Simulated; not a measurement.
**Molecular dynamics of MgH₂Se₂O₆**

input.yaml

```yaml
accuracy: low
crystal:
  lattice:
    - [5.57, 0.0, 0.0]
    - [0.0, 5.231, 0.0]
    - [-5.420859, 0.0, 9.089777]
  atoms:
    - { symbol: Mg, position: [-0.01919471, 0.00615641, -0.00900087] }
    - { symbol: Mg, position: [0.00526978, 0.49052896, 0.49763471] }
    - { symbol: H, position: [0.6610248, 0.47747134, 0.95129215] }
    - { symbol: H, position: [0.28390473, 0.96419026, 0.54165686] }
    - { symbol: H, position: [0.29996693, 0.51541648, 0.05845056] }
    - { symbol: H, position: [0.68470103, 0.02881822, 0.45037381] }
    - { symbol: Se, position: [0.31460016, 0.1618544, 0.83214376] }
    - { symbol: Se, position: [0.69455392, 0.66464329, 0.67062369] }
    - { symbol: Se, position: [0.70252214, 0.83443041, 0.17844832] }
    - { symbol: Se, position: [0.30978023, 0.3459113, 0.33331729] }
    - { symbol: O, position: [0.13135933, 0.38502312, 0.71144687] }
    - { symbol: O, position: [0.82757867, 0.92647499, 0.76732451] }
    - { symbol: O, position: [0.83851704, 0.55959023, 0.27156912] }
    - { symbol: O, position: [0.15527547, 0.09631015, 0.22254217] }
    - { symbol: O, position: [0.27011941, 0.26414938, 0.97752279] }
    - { symbol: O, position: [0.7147162, 0.7128045, 0.52011943] }
    - { symbol: O, position: [0.72612576, 0.76164685, 0.02507381] }
    - { symbol: O, position: [0.29322743, 0.26292852, 0.48272833] }
    - { symbol: O, position: [0.67424275, 0.30075162, 0.91030723] }
    - { symbol: O, position: [0.2921214, 0.77546516, 0.5669646] }
    - { symbol: O, position: [0.3192148, 0.71893347, 0.07614457] }
    - { symbol: O, position: [0.6771826, 0.20808679, 0.41367669] }
basis:
  ecutwfc: 420.0
kpoints:
  mp_grid: { grid: [2, 2, 1] }
hamiltonian:
  xc: pbe
  dispersion: d3bj
scf:
  occupations: { method: fermi_dirac, width: 0.05 }
  lower_state_search: "off"
md:
  timestep: 0.75
  n_steps: 400
  ensemble: nvt_nose_hoover
  temperature: 800.0
  initial_velocities: maxwell_boltzmann
  seed: 900037
  nose_hoover: { tau: 200.0, chain_length: 3 }
```

Run as:

```bash
$ dft run input.yaml --threads 1 --pin off --max-ram 3072MiB --backend cpu --events-out ev --progress --plain --runs-dir out
```

It goes on from the last frame of an earlier run, with new velocities.

Output, in part (step lines):

```
md step     0: t =     0.00 fs  T =   800.0 K  F+E_penalty+E_count = -32596.08068887 eV  E_kin = 2.171568 eV  conserved = -32593.90912089 eV  (10 SCF iters)
[... lines left out ...]
```

The steps, from the saved trajectory:

```json
{"time (fs)": "0.0", "T (K)": "800", "potential energy less start (eV)": "0.000", "conserved less start (meV/atom)": "0.00"}
{"time (fs)": "9.8", "T (K)": "718", "potential energy less start (eV)": "0.230", "conserved less start (meV/atom)": "0.30"}
{"time (fs)": "19.5", "T (K)": "559", "potential energy less start (eV)": "0.667", "conserved less start (meV/atom)": "0.55"}
{"time (fs)": "29.2", "T (K)": "517", "potential energy less start (eV)": "0.774", "conserved less start (meV/atom)": "0.13"}
{"time (fs)": "39.0", "T (K)": "619", "potential energy less start (eV)": "0.500", "conserved less start (meV/atom)": "0.07"}
{"time (fs)": "48.8", "T (K)": "453", "potential energy less start (eV)": "0.963", "conserved less start (meV/atom)": "0.30"}
{"time (fs)": "58.5", "T (K)": "471", "potential energy less start (eV)": "0.921", "conserved less start (meV/atom)": "0.30"}
{"time (fs)": "68.2", "T (K)": "550", "potential energy less start (eV)": "0.717", "conserved less start (meV/atom)": "0.25"}
{"time (fs)": "78.0", "T (K)": "515", "potential energy less start (eV)": "0.829", "conserved less start (meV/atom)": "0.30"}
{"time (fs)": "87.8", "T (K)": "556", "potential energy less start (eV)": "0.736", "conserved less start (meV/atom)": "0.30"}
{"time (fs)": "97.5", "T (K)": "452", "potential energy less start (eV)": "1.038", "conserved less start (meV/atom)": "0.33"}
{"time (fs)": "107.2", "T (K)": "767", "potential energy less start (eV)": "0.207", "conserved less start (meV/atom)": "0.24"}
{"time (fs)": "117.0", "T (K)": "676", "potential energy less start (eV)": "0.487", "conserved less start (meV/atom)": "0.24"}
{"time (fs)": "126.8", "T (K)": "639", "potential energy less start (eV)": "0.616", "conserved less start (meV/atom)": "0.21"}
{"time (fs)": "136.5", "T (K)": "690", "potential energy less start (eV)": "0.512", "conserved less start (meV/atom)": "0.21"}
{"time (fs)": "146.2", "T (K)": "607", "potential energy less start (eV)": "0.770", "conserved less start (meV/atom)": "0.20"}
{"time (fs)": "156.0", "T (K)": "672", "potential energy less start (eV)": "0.622", "conserved less start (meV/atom)": "0.06"}
{"time (fs)": "165.8", "T (K)": "638", "potential energy less start (eV)": "0.762", "conserved less start (meV/atom)": "0.35"}
{"time (fs)": "175.5", "T (K)": "589", "potential energy less start (eV)": "0.934", "conserved less start (meV/atom)": "0.32"}
{"time (fs)": "185.2", "T (K)": "745", "potential energy less start (eV)": "0.549", "conserved less start (meV/atom)": "0.15"}
{"time (fs)": "195.0", "T (K)": "707", "potential energy less start (eV)": "0.699", "conserved less start (meV/atom)": "0.31"}
{"time (fs)": "204.8", "T (K)": "786", "potential energy less start (eV)": "0.531", "conserved less start (meV/atom)": "0.28"}
{"time (fs)": "214.5", "T (K)": "810", "potential energy less start (eV)": "0.518", "conserved less start (meV/atom)": "0.26"}
{"time (fs)": "224.2", "T (K)": "770", "potential energy less start (eV)": "0.665", "conserved less start (meV/atom)": "0.09"}
{"time (fs)": "234.0", "T (K)": "663", "potential energy less start (eV)": "0.999", "conserved less start (meV/atom)": "0.31"}
{"time (fs)": "243.8", "T (K)": "600", "potential energy less start (eV)": "1.213", "conserved less start (meV/atom)": "0.42"}
{"time (fs)": "253.5", "T (K)": "626", "potential energy less start (eV)": "1.172", "conserved less start (meV/atom)": "0.29"}
{"time (fs)": "263.2", "T (K)": "695", "potential energy less start (eV)": "1.024", "conserved less start (meV/atom)": "0.30"}
{"time (fs)": "273.0", "T (K)": "727", "potential energy less start (eV)": "0.967", "conserved less start (meV/atom)": "0.09"}
{"time (fs)": "282.8", "T (K)": "626", "potential energy less start (eV)": "1.278", "conserved less start (meV/atom)": "0.22"}
{"time (fs)": "292.5", "T (K)": "577", "potential energy less start (eV)": "1.446", "conserved less start (meV/atom)": "0.47"}
```

The run went to its last step. The conserved energy stayed within 0.58 meV per atom of its start (net change 0.27 meV per atom), so the integration is sound. The mean temperature of the second half is 15 % below the set value. A run of 0.3 ps of so small a system gives no equilibrium averages. Limits of this set-up: coarse k mesh, low accuracy level.

Mean squared displacements from the first frame to the last, about the centre of mass: Mg 0.04 Å², H 0.18 Å², Se 0.11 Å², O 0.08 Å².

Last frame:

```xyz
22
Lattice="5.5700 0.0000 0.0000 0.0000 5.2310 0.0000 -5.4209 0.0000 9.0898" Properties=species:S:1:pos:R:3
Mg -0.062 0.156 0.109
Mg -2.616 2.435 4.463
H -1.446 2.457 9.012
H -1.115 5.360 5.019
H 1.001 2.770 0.185
H 1.442 0.180 4.484
Se -2.627 0.821 7.523
Se 0.077 3.593 6.022
Se 2.511 4.260 1.713
Se 0.326 1.718 2.987
O -3.046 1.942 6.295
O 0.257 5.000 6.966
O 2.965 2.744 2.334
O -0.193 0.400 2.064
O -3.731 1.168 8.790
O 1.402 3.905 4.925
O 3.698 4.283 0.458
O -0.721 1.583 4.375
O -1.222 1.702 8.358
O -1.361 4.348 5.149
O 1.100 3.693 0.593
O 1.774 0.985 3.831
```

Run time: 10 min on 1 thread of AMD EPYC 9R45 96-Core Processor (Zen 5) (shared host), peak memory 0.74 GiB.
